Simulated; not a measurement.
# BN: H on a N site

What does H on a N site do to the electrons of BN? The defect is relaxed in a supercell and its densities are compared with the perfect crystal's.

Program: an electronic-structure code. Level of theory: DFT PBE, scalar-relativistic, plane waves, PAW. These are calculated values, not measurements.

## 1. The system as given

Symmetry: F-43m, No. 216, cubic system. The conventional cell has a = 3.626 Å, b = 3.626 Å, c = 3.626 Å, α = 90.00°, β = 90.00°, γ = 90.00°. Around B (site symmetry -43m) lie 4 N at 1.57 Å. N (site symmetry -43m) is surrounded by 4 B at 1.57 Å.

Structure file:

```
CELL_PARAMETERS angstrom
0.00000 5.43900 5.43900
5.43900 0.00000 5.43900
5.43900 5.43900 0.00000
ATOMIC_POSITIONS crystal
B 0.00000 0.00000 0.00000
B 0.00000 0.00000 0.33333
B 0.00000 0.00000 0.66667
B 0.00000 0.33333 0.00000
B 0.00000 0.33333 0.33333
B 0.00000 0.33333 0.66667
B 0.00000 0.66667 0.00000
B 0.00000 0.66667 0.33333
B 0.00000 0.66667 0.66667
B 0.33333 0.00000 0.00000
B 0.33333 0.00000 0.33333
B 0.33333 0.00000 0.66667
B 0.33333 0.33333 0.00000
B 0.33333 0.33333 0.33333
B 0.33333 0.33333 0.66667
B 0.33333 0.66667 0.00000
B 0.33333 0.66667 0.33333
B 0.33333 0.66667 0.66667
B 0.66667 0.00000 0.00000
B 0.66667 0.00000 0.33333
B 0.66667 0.00000 0.66667
B 0.66667 0.33333 0.00000
B 0.66667 0.33333 0.33333
B 0.66667 0.33333 0.66667
B 0.66667 0.66667 0.00000
B 0.66667 0.66667 0.33333
B 0.66667 0.66667 0.66667
N 0.25000 0.25000 0.25000
N 0.25000 0.25000 0.58333
N 0.25000 0.25000 0.91667
N 0.25000 0.58333 0.25000
N 0.25000 0.58333 0.58333
N 0.25000 0.58333 0.91667
N 0.25000 0.91667 0.25000
N 0.25000 0.91667 0.58333
N 0.25000 0.91667 0.91667
N 0.58333 0.25000 0.25000
N 0.58333 0.25000 0.58333
N 0.58333 0.25000 0.91667
N 0.58333 0.58333 0.25000
N 0.58333 0.58333 0.58333
N 0.58333 0.58333 0.91667
N 0.58333 0.91667 0.25000
N 0.58333 0.91667 0.58333
N 0.58333 0.91667 0.91667
N 0.91667 0.25000 0.25000
N 0.91667 0.25000 0.58333
N 0.91667 0.25000 0.91667
N 0.91667 0.58333 0.25000
N 0.91667 0.58333 0.58333
N 0.91667 0.58333 0.91667
N 0.91667 0.91667 0.25000
N 0.91667 0.91667 0.58333
N 0.91667 0.91667 0.91667
```

The runs take a perfect supercell of 54 atoms; the defect goes to fractional position (0.250, 0.250, 0.250).

## 2. The perfect supercell

Input file input.yaml:

```yaml
crystal:
  lattice:
    - [0.0, 5.439003, 5.439003]
    - [5.439003, 0.0, 5.439003]
    - [5.439003, 5.439003, 0.0]
  atoms:
    - { symbol: B, position: [0.0, 0.0, 0.0] }
    - { symbol: B, position: [0.0, 0.0, 0.333333] }
    - { symbol: B, position: [0.0, 0.0, 0.666667] }
    - { symbol: B, position: [0.0, 0.333333, 0.0] }
    - { symbol: B, position: [0.0, 0.333333, 0.333333] }
    - { symbol: B, position: [0.0, 0.333333, 0.666667] }
    - { symbol: B, position: [0.0, 0.666667, 0.0] }
    - { symbol: B, position: [0.0, 0.666667, 0.333333] }
    - { symbol: B, position: [0.0, 0.666667, 0.666667] }
    - { symbol: B, position: [0.333333, 0.0, 0.0] }
    - { symbol: B, position: [0.333333, 0.0, 0.333333] }
    - { symbol: B, position: [0.333333, 0.0, 0.666667] }
    - { symbol: B, position: [0.333333, 0.333333, 0.0] }
    - { symbol: B, position: [0.333333, 0.333333, 0.333333] }
    - { symbol: B, position: [0.333333, 0.333333, 0.666667] }
    - { symbol: B, position: [0.333333, 0.666667, 0.0] }
    - { symbol: B, position: [0.333333, 0.666667, 0.333333] }
    - { symbol: B, position: [0.333333, 0.666667, 0.666667] }
    - { symbol: B, position: [0.666667, 0.0, 0.0] }
    - { symbol: B, position: [0.666667, 0.0, 0.333333] }
    - { symbol: B, position: [0.666667, 0.0, 0.666667] }
    - { symbol: B, position: [0.666667, 0.333333, 0.0] }
    - { symbol: B, position: [0.666667, 0.333333, 0.333333] }
    - { symbol: B, position: [0.666667, 0.333333, 0.666667] }
    - { symbol: B, position: [0.666667, 0.666667, 0.0] }
    - { symbol: B, position: [0.666667, 0.666667, 0.333333] }
    - { symbol: B, position: [0.666667, 0.666667, 0.666667] }
    - { symbol: "N", position: [0.25, 0.25, 0.25] }
    - { symbol: "N", position: [0.25, 0.25, 0.583333] }
    - { symbol: "N", position: [0.25, 0.25, 0.916667] }
    - { symbol: "N", position: [0.25, 0.583333, 0.25] }
    - { symbol: "N", position: [0.25, 0.583333, 0.583333] }
    - { symbol: "N", position: [0.25, 0.583333, 0.916667] }
    - { symbol: "N", position: [0.25, 0.916667, 0.25] }
    - { symbol: "N", position: [0.25, 0.916667, 0.583333] }
    - { symbol: "N", position: [0.25, 0.916667, 0.916667] }
    - { symbol: "N", position: [0.583333, 0.25, 0.25] }
    - { symbol: "N", position: [0.583333, 0.25, 0.583333] }
    - { symbol: "N", position: [0.583333, 0.25, 0.916667] }
    - { symbol: "N", position: [0.583333, 0.583333, 0.25] }
    - { symbol: "N", position: [0.583333, 0.583333, 0.583333] }
    - { symbol: "N", position: [0.583333, 0.583333, 0.916667] }
    - { symbol: "N", position: [0.583333, 0.916667, 0.25] }
    - { symbol: "N", position: [0.583333, 0.916667, 0.583333] }
    - { symbol: "N", position: [0.583333, 0.916667, 0.916667] }
    - { symbol: "N", position: [0.916667, 0.25, 0.25] }
    - { symbol: "N", position: [0.916667, 0.25, 0.583333] }
    - { symbol: "N", position: [0.916667, 0.25, 0.916667] }
    - { symbol: "N", position: [0.916667, 0.583333, 0.25] }
    - { symbol: "N", position: [0.916667, 0.583333, 0.583333] }
    - { symbol: "N", position: [0.916667, 0.583333, 0.916667] }
    - { symbol: "N", position: [0.916667, 0.916667, 0.25] }
    - { symbol: "N", position: [0.916667, 0.916667, 0.583333] }
    - { symbol: "N", position: [0.916667, 0.916667, 0.916667] }
basis:
  ecutwfc: 420
  fft_grid_basis: typed
kpoints:
  mp_grid: { grid: [2, 2, 2] }
hamiltonian:
  xc: pbe
  pseudopotentials: { kind: paw }
scf:
  occupations: { method: gaussian, width: 0.05 }
output:
  forces: true
  stress: false
  eigenvalues: true
  bader: false
  write_density: true
  volumetric_format: npy
```

Run with:

```
$ dft run input.yaml --threads 4 --pin off --max-ram 10240MiB --backend cpu --events-out ev --progress --plain --runs-dir out
```

Standard output, shortened:

```text
Warning: the atoms were moved onto the symmetric positions of the space group found under crystal.symmetry.tolerance 1.0e-5 (fractional; no operation is sought that the atoms, as they stand in a round, miss by more than twice it, and no atom is moved by as much as it), and the run uses [...]
Warning: RAYON_NUM_THREADS=4 ignored (pool sized by the plan → 4); use --threads N
[...]
Pseudopotentials: kind: paw
Pseudopotential: B, paw, valence charge 3, recommended cutoff 420 eV (normal), B.paw
Pseudopotential: N, paw, valence charge 5, recommended cutoff 420 eV (normal), N.paw
Functional definition: PBE
[...]
Crystal: 54 atoms, lattice volume = 321.801 Å³
Basis set: ecut = 420 eV, 6231 PW (Γ), exchange–correlation on 108×108×108 points (8 copies of the dense FFT grid, shifted against one another)
[...]
k-points: 3 of 8
[...]
SCF iter   1: F=—  HF=-14641.335661 eV  |F-HF|=—  |Δ(HF+E_count)|=         —  Δρ=1.77e-3  dr2=6.35e-3  ethr=1.77e-3  ⟨swp⟩=5.0  Hψ=1925  notcnv=0  defer=96
[...]
SCF iter   6: F=-14641.340486 eV  HF=-14641.340486 eV  |F-HF|=5.64e-10  |Δ(HF+E_count)|=   2.93e-8  Δρ=4.06e-7  dr2=2.22e-10  ethr=1.06e-11  ⟨swp⟩=1.0  Hψ=1054  notcnv=0
[...]
SCF converged after 6 iterations
Free energy (F): -14641.340486 eV
[...]
E sigma→0 (E₀):  -14641.340486 eV
Fermi energy:    13.266240 eV
[...]
--- Forces (eV/Å), atoms counted from 1 ---
  atom   1  B     -0.00000000     0.00000000    -0.00000000
  atom   2  B     -0.00000000     0.00000000     0.00000000
  atom   3  B     -0.00000000     0.00000000     0.00000000
  atom   4  B     -0.00000000     0.00000000     0.00000000
  atom   5  B     -0.00000000     0.00000000    -0.00000000
  atom   6  B     -0.00000000     0.00000000     0.00000000
  atom   7  B     -0.00000000    -0.00000000     0.00000000
  atom   8  B     -0.00000000     0.00000000     0.00000000
[...]
--- Band table (eV) ---
[...]
```

Wall time 2.5 s (4 threads of AMD EPYC 7R43 (Zen 3), shared host); peak memory 1.1 GiB.

## 3. Relaxing the defect cell


Input file input.yaml:

```yaml
crystal:
  lattice:
    - [0.0, 5.439003, 5.439003]
    - [5.439003, 0.0, 5.439003]
    - [5.439003, 5.439003, 0.0]
  atoms:
    - { symbol: B, position: [0.0, 0.0, 0.0] }
    - { symbol: B, position: [3.99759e-05, -0.0010815048, 0.3371112094] }
    - { symbol: B, position: [0.0010474651, -0.0030844776, 0.6706105318] }
    - { symbol: B, position: [-6.11727e-05, 0.3325883402, -0.0054897469] }
    - { symbol: B, position: [0.0031689305, 0.3317176009, 0.3338082172], spin: 0.5 }
    - { symbol: B, position: [-0.0002212168, 0.3343311019, 0.6556985247] }
    - { symbol: B, position: [-0.0041322143, 0.665758981, 0.003363431] }
    - { symbol: B, position: [-0.0066774703, 0.6704394579, 0.3335888872] }
    - { symbol: B, position: [0.0, 0.666667, 0.666667] }
    - { symbol: B, position: [0.3310512551, 0.0075995752, -0.0017420808] }
    - { symbol: B, position: [0.336196531, 0.0009928292, 0.3332881727], spin: 0.5 }
    - { symbol: B, position: [0.3305164082, -0.0050273668, 0.6638995548] }
    - { symbol: B, position: [0.3346945643, 0.3352141121, 0.0042479455], spin: 0.5 }
    - { symbol: B, position: [0.3301096011, 0.3396168512, 0.3319092403], spin: 0.5 }
    - { symbol: B, position: [0.333333, 0.333333, 0.666667] }
    - { symbol: B, position: [0.3385751996, 0.6650715817, -0.0015535794] }
    - { symbol: B, position: [0.333333, 0.666667, 0.333333] }
    - { symbol: B, position: [0.333333, 0.666667, 0.666667] }
    - { symbol: B, position: [0.6692795216, 0.0011577449, -0.0105785196] }
    - { symbol: B, position: [0.6577900741, -0.0014601247, 0.3395058554] }
    - { symbol: B, position: [0.666667, 0.0, 0.666667] }
    - { symbol: B, position: [0.6741612163, 0.3305464514, -0.0044988998] }
    - { symbol: B, position: [0.666667, 0.333333, 0.333333] }
    - { symbol: B, position: [0.666667, 0.333333, 0.666667] }
    - { symbol: B, position: [0.666667, 0.666667, 0.0] }
    - { symbol: B, position: [0.666667, 0.666667, 0.333333] }
    - { symbol: B, position: [0.666667, 0.666667, 0.666667] }
    - { symbol: H, position: [0.2447098818, 0.2577131841, 0.2519663079], spin: 0.5 }
    - { symbol: "N", position: [0.2431913673, 0.2591890717, 0.5891279665] }
    - { symbol: "N", position: [0.2491178219, 0.2518438692, 0.9174242983] }
    - { symbol: "N", position: [0.246216261, 0.5785268334, 0.2590163032] }
    - { symbol: "N", position: [0.25, 0.583333, 0.583333] }
    - { symbol: "N", position: [0.2553825817, 0.584126128, 0.9142750229] }
    - { symbol: "N", position: [0.2525261685, 0.9259874269, 0.2372958849] }
    - { symbol: "N", position: [0.2474083096, 0.9108645257, 0.5887971486] }
    - { symbol: "N", position: [0.25, 0.916667, 0.916667] }
    - { symbol: "N", position: [0.5819227513, 0.2545669104, 0.2484316614] }
    - { symbol: "N", position: [0.583333, 0.25, 0.583333] }
    - { symbol: "N", position: [0.5902890717, 0.249425891, 0.9133906127] }
    - { symbol: "N", position: [0.583333, 0.583333, 0.25] }
    - { symbol: "N", position: [0.583333, 0.583333, 0.583333] }
    - { symbol: "N", position: [0.583333, 0.583333, 0.916667] }
    - { symbol: "N", position: [0.5791507297, 0.9113532718, 0.2574321077] }
    - { symbol: "N", position: [0.583333, 0.916667, 0.583333] }
    - { symbol: "N", position: [0.583333, 0.916667, 0.916667] }
    - { symbol: "N", position: [0.9212104733, 0.2545341506, 0.2456462245] }
    - { symbol: "N", position: [0.9136484821, 0.255924314, 0.5806487796] }
    - { symbol: "N", position: [0.916667, 0.25, 0.916667] }
    - { symbol: "N", position: [0.9190297748, 0.5820317901, 0.2536073484] }
    - { symbol: "N", position: [0.916667, 0.583333, 0.583333] }
    - { symbol: "N", position: [0.916667, 0.583333, 0.916667] }
    - { symbol: "N", position: [0.916667, 0.916667, 0.25] }
    - { symbol: "N", position: [0.916667, 0.916667, 0.583333] }
    - { symbol: "N", position: [0.916667, 0.916667, 0.916667] }
magnetization:
  spin_polarized: true
basis:
  ecutwfc: 420
  fft_grid_basis: typed
kpoints:
  mp_grid: { grid: [2, 2, 2] }
hamiltonian:
  xc: pbe
  pseudopotentials: { kind: paw }
scf:
  occupations: { method: gaussian, width: 0.05 }
output:
  forces: true
  stress: false
  eigenvalues: false
  bader: false
  write_density: false
  volumetric_format: npy
  populations: true
relax:
  adjacent_minimum: "off"
  max_steps: 25
  f_tol: 0.05
```

Run with:

```
$ dft run input.yaml --threads 4 --pin off --max-ram 10240MiB --backend cpu --events-out ev --progress --plain --runs-dir out
```

Standard output:

```text
settings of this run that can trade accuracy for cost: output.eigenvalues: false. Do not mix this run's numbers with those of runs without the same settings; the input reference describes each key
Warning: RAYON_NUM_THREADS=4 ignored (pool sized by the plan → 4); use --threads N
Engine: dft, x86_64-unknown-linux-gnu
[... 2 set-up lines as earlier in the session ...]
Pseudopotential: H, paw, valence charge 1, recommended cutoff 420 eV (normal), H.paw
[... 2 set-up lines as earlier in the session ...]
  parameter kappa = 0.804
  parameter beta = 0.06672455060314922
  exchange = pbe_x(kappa = kappa, mu = beta*pi^2/3)
  correlation = pbe_c(beta = beta)
Crystal: 54 atoms, lattice volume = 321.801 Å³
Basis set: ecut = 420 eV, 6231 PW (Γ), exchange–correlation on 108×108×108 points (8 copies of the dense FFT grid, shifted against one another)
Bands: 162, of which v1, the nominal top of the filled ones, is band 106 counted from 1 (105 counted from 0)
Symmetry: 1 space group operations
Space group: P1 (ITA 1), of the structure as read, at distance tolerance 6.9e-5 Å
Magnetic group: BNS 1.1 (UNI 1), of the structure as read, at distance tolerance 6.9e-5 Å
k-points: 8
Non-local potential: B, projectors of the file, l = 0: 2, l = 1: 2, l = 2: 1
Non-local potential: H, projectors of the file, l = 0: 2, l = 1: 1
Non-local potential: N, projectors of the file, l = 0: 2, l = 1: 2, l = 2: 1
PAW form: soft (Blöchl's): semilocal exchange-correlation on the pseudo side does not see the compensation charge
PAW one-centre angular grid: B, 110 points (default); XC on 64 Gauss nodes
PAW one-centre angular grid: H, 110 points (default); XC on 64 Gauss nodes
PAW one-centre angular grid: N, 110 points (default); XC on 64 Gauss nodes
Initial density: superposition of atomic densities (chi_scale 0.1, normalization cell, long waves kept (reshape's long-wave potential 0.16 eV rms))
Starting moments: Σ|m| = 2.5 μB on 5 of 54 sites
Initial wavefunctions: pseudopotential atomic-orbital guess
Functional: x = pbe(κ = 0.804, μ = 0.2195149727645171), c = pbe(β = 0.06672455060314922)
SCF iter   1: F=—  HF=-14279.038885 eV  |F-HF|=—  |Δ(HF+E_count)|=         —  Δρ=7.08e-2 (↑6.97e-2 ↓7.08e-2)  dr2=5.12e1  dr2_m=1.50e-1  M=1.321 μB ∫|m|=1.385 μB  β_m=0.30  ethr=3.10e-3  ⟨swp⟩=5.2  Hψ=10399  notcnv=0  defer=598
preconditioner: auto → Kerker (q_TF=auto, 2.545 Å⁻¹)  [metal: Δε(μ)=0.009 eV  Ē_g=17.872 eV  σ=0.050 eV  W_gap=0.10  n_scr=88 (ndim 8)  ℏωp=30.1 eV  f_vac=0.000  D(μ)=11.22/eV (n_scr^D=64)]
spin=Collinear: Kerker preconditioning applied to the charge; magnetization (m = ρ↑ − ρ↓) channel mixes plain (no charge-response kernel on spin).
SCF iter   2: F=—  HF=-14269.382362 eV  |F-HF|=—  |Δ(HF+E_count)|=    9.66e0  Δρ=4.74e-2 (↑4.64e-2 ↓4.74e-2)  dr2=2.21e1  dr2_m=8.87e-2  M=1.151 μB ∫|m|=1.213 μB  β_m=0.30  ethr=3.10e-3  ⟨swp⟩=2.0  Hψ=4437  notcnv=0  defer=762
SCF iter   3: F=—  HF=-14263.243733 eV  |F-HF|=—  |Δ(HF+E_count)|=    6.14e0  Δρ=2.10e-2 (↑1.98e-2 ↓2.10e-2)  dr2=3.28e0  dr2_m=6.53e-2  M=0.824 μB ∫|m|=0.924 μB  β_m=0.30  ethr=3.10e-3  ⟨swp⟩=2.3  Hψ=3668  notcnv=0  defer=762
SCF iter   4: F=—  HF=-14262.707601 eV  |F-HF|=—  |Δ(HF+E_count)|=   5.36e-1  Δρ=5.68e-3 (↑5.10e-3 ↓5.68e-3)  dr2=9.68e-2  dr2_m=4.86e-2  M=0.633 μB ∫|m|=0.737 μB  β_m=0.30  ethr=1.55e-3  ⟨swp⟩=3.0  Hψ=4349  notcnv=0  defer=762
SCF iter   5: F=—  HF=-14262.781553 eV  |F-HF|=—  |Δ(HF+E_count)|=   7.40e-2  Δρ=5.20e-3 (↑4.78e-3 ↓5.20e-3)  dr2=5.54e-2  dr2_m=4.84e-2  M=0.367 μB ∫|m|=0.508 μB  β_m=0.30  ethr=4.57e-5  ⟨swp⟩=1.9  Hψ=2566  notcnv=0  defer=762
SCF iter   6: F=—  HF=-14262.858621 eV  |F-HF|=—  |Δ(HF+E_count)|=   7.71e-2  Δρ=3.66e-3 (↑3.41e-3 ↓3.66e-3)  dr2=6.53e-3  dr2_m=3.63e-2  M=0.253 μB ∫|m|=0.387 μB  β_m=0.30  ethr=2.61e-5  ⟨swp⟩=2.0  Hψ=3801  notcnv=0  defer=762
[... 133 lines left out ...]
    - { symbol: B, position: [0.6682066755198329, 0.6665986091371633, 0.6659693230889862] }
    - { symbol: H, position: [0.14642341885386082, 0.2855247788914803, 0.2837625096198405] }
    - { symbol: N, position: [0.25240445397190614, 0.24870270864751598, 0.5778635401243924] }
    - { symbol: N, position: [0.252393346963465, 0.24873344308329487, 0.9210291247742672] }
    - { symbol: N, position: [0.25237750312575263, 0.5783893040347083, 0.24804156359116936] }
    - { symbol: N, position: [0.25046568581729317, 0.5837431835998956, 0.5828958736985583] }
    - { symbol: N, position: [0.2524048229373606, 0.5784145947475245, 0.9211566578235468] }
    - { symbol: N, position: [0.2523632799140323, 0.9220928484260034, 0.24789485859014126] }
    - { symbol: N, position: [0.2524032958532679, 0.9220099499630321, 0.5777220285411494] }
    - { symbol: N, position: [0.2537480724042178, 0.9157854139470263, 0.9152485917451993] }
    - { symbol: N, position: [0.5892633162992822, 0.2481683158204779, 0.2475295355052619] }
    - { symbol: N, position: [0.5819752231336485, 0.25029388343128944, 0.5838832938536804] }
    - { symbol: N, position: [0.5892985717283172, 0.2481715011221602, 0.9150285460656753] }
    - { symbol: N, position: [0.5819528872569197, 0.5847097800514267, 0.24944224334478204] }
    - { symbol: N, position: [0.5819770488132352, 0.5846864862202168, 0.5839148289953697] }
    - { symbol: N, position: [0.5861973665623026, 0.5823784292634033, 0.9157200203389655] }
    - { symbol: N, position: [0.5892373612132575, 0.9158386677369754, 0.24748903191851357] }
    - { symbol: N, position: [0.586246555128153, 0.9163830657546239, 0.5817565111973075] }
    - { symbol: N, position: [0.586242422460504, 0.9163862113862765, 0.9156421983667136] }
    - { symbol: N, position: [0.9081270825957913, 0.25190642708842825, 0.25109728558764466] }
    - { symbol: N, position: [0.9082144523157591, 0.2518957664858972, 0.588793335624147] }
    - { symbol: N, position: [0.9216782401939481, 0.24919006542226252, 0.9145613533356436] }
    - { symbol: N, position: [0.9080511894691577, 0.5896112023978196, 0.25116203650933777] }
    - { symbol: N, position: [0.9182814333551689, 0.5829188510107145, 0.5822807835161573] }
    - { symbol: N, position: [0.9182869881359955, 0.5829202380345241, 0.9165248869671014] }
    - { symbol: N, position: [0.921662523925769, 0.9152111438498529, 0.24861568512892884] }
    - { symbol: N, position: [0.9183335015496457, 0.9173230517001125, 0.5821799486959138] }
    - { symbol: N, position: [0.9216554350704856, 0.9152145612123911, 0.9145159455219627] }
--- Löwdin populations: 54 sites ---
  site symbol       q [e]    m [muB]
     0      B      2.6897    -0.0000
     1      B      2.6820     0.0000
     2      B      2.6820     0.0000
     3      B      2.6819    -0.0000
     4      B      2.9814    -0.0000
     5      B      2.6819    -0.0000
     6      B      2.6819     0.0000
     7      B      2.6819     0.0000
     8      B      2.6883    -0.0000
     9      B      2.6887     0.0000
    10      B      2.7780     0.0000
    11      B      2.6887     0.0000
    12      B      2.7762    -0.0000
    13      B      2.7764    -0.0000
    14      B      2.6799    -0.0000
    15      B      2.6888    -0.0000
    16      B      2.6797     0.0000
    17      B      2.6797     0.0000
    18      B      2.6783     0.0000
    19      B      2.6783     0.0000
    20      B      2.6886     0.0000
    21      B      2.6782    -0.0000
    22      B      2.6906    -0.0000
    23      B      2.6905    -0.0000
    24      B      2.6885    -0.0000
    25      B      2.6906     0.0000
    26      B      2.6886    -0.0000
    27      H      0.9487     0.0000
    28      N      5.2747     0.0000
    29      N      5.2747     0.0000
    30      N      5.2749     0.0000
    31      N      5.2803     0.0000
    32      N      5.2749     0.0000
    33      N      5.2748    -0.0000
    34      N      5.2748    -0.0000
    35      N      5.2856    -0.0000
    36      N      5.2650     0.0000
    37      N      5.2863     0.0000
    38      N      5.2650     0.0000
    39      N      5.2862    -0.0000
    40      N      5.2862    -0.0000
    41      N      5.2842    -0.0000
    42      N      5.2651    -0.0000
    43      N      5.2842     0.0000
    44      N      5.2842     0.0000
    45      N      5.2668    -0.0000
    46      N      5.2668    -0.0000
    47      N      5.2825     0.0000
    48      N      5.2667     0.0000
    49      N      5.2817     0.0000
    50      N      5.2817     0.0000
    51      N      5.2825    -0.0000
    52      N      5.2817    -0.0000
    53      N      5.2825    -0.0000
  spilling = 0.003670 (of n_electrons = 212.000000)
settings of this run that can trade accuracy for cost: output.eigenvalues: false. Do not mix this run's numbers with those of runs without the same settings; the input reference describes each key
```

Run time: 7.1 min. Hardware: 4 threads of AMD EPYC 7R43 (Zen 3), shared host; peak memory 1.8 GiB.

| step | energy from step 1 (eV) | largest force component (eV/Å) |
| --- | --- | --- |
| 1 | 0.000 | 3.536 |
| 2 | -1.300 | 1.501 |
| 3 | -1.711 | 0.208 |
| 4 | -1.718 | 0.118 |
| 5 | -1.721 | 0.102 |
| 6 | -1.747 | 0.486 |
| 7 | -1.888 | 0.909 |
| 8 | -2.176 | 1.175 |
| 9 | -2.370 | 0.934 |
| 10 | -2.348 | 1.737 |
| 11 | -2.498 | 0.520 |
| 12 | -2.536 | 0.146 |
| 13 | -2.552 | 0.104 |
| 14 | -2.555 | 0.022 |

(Part 1 of 3 ends here.)
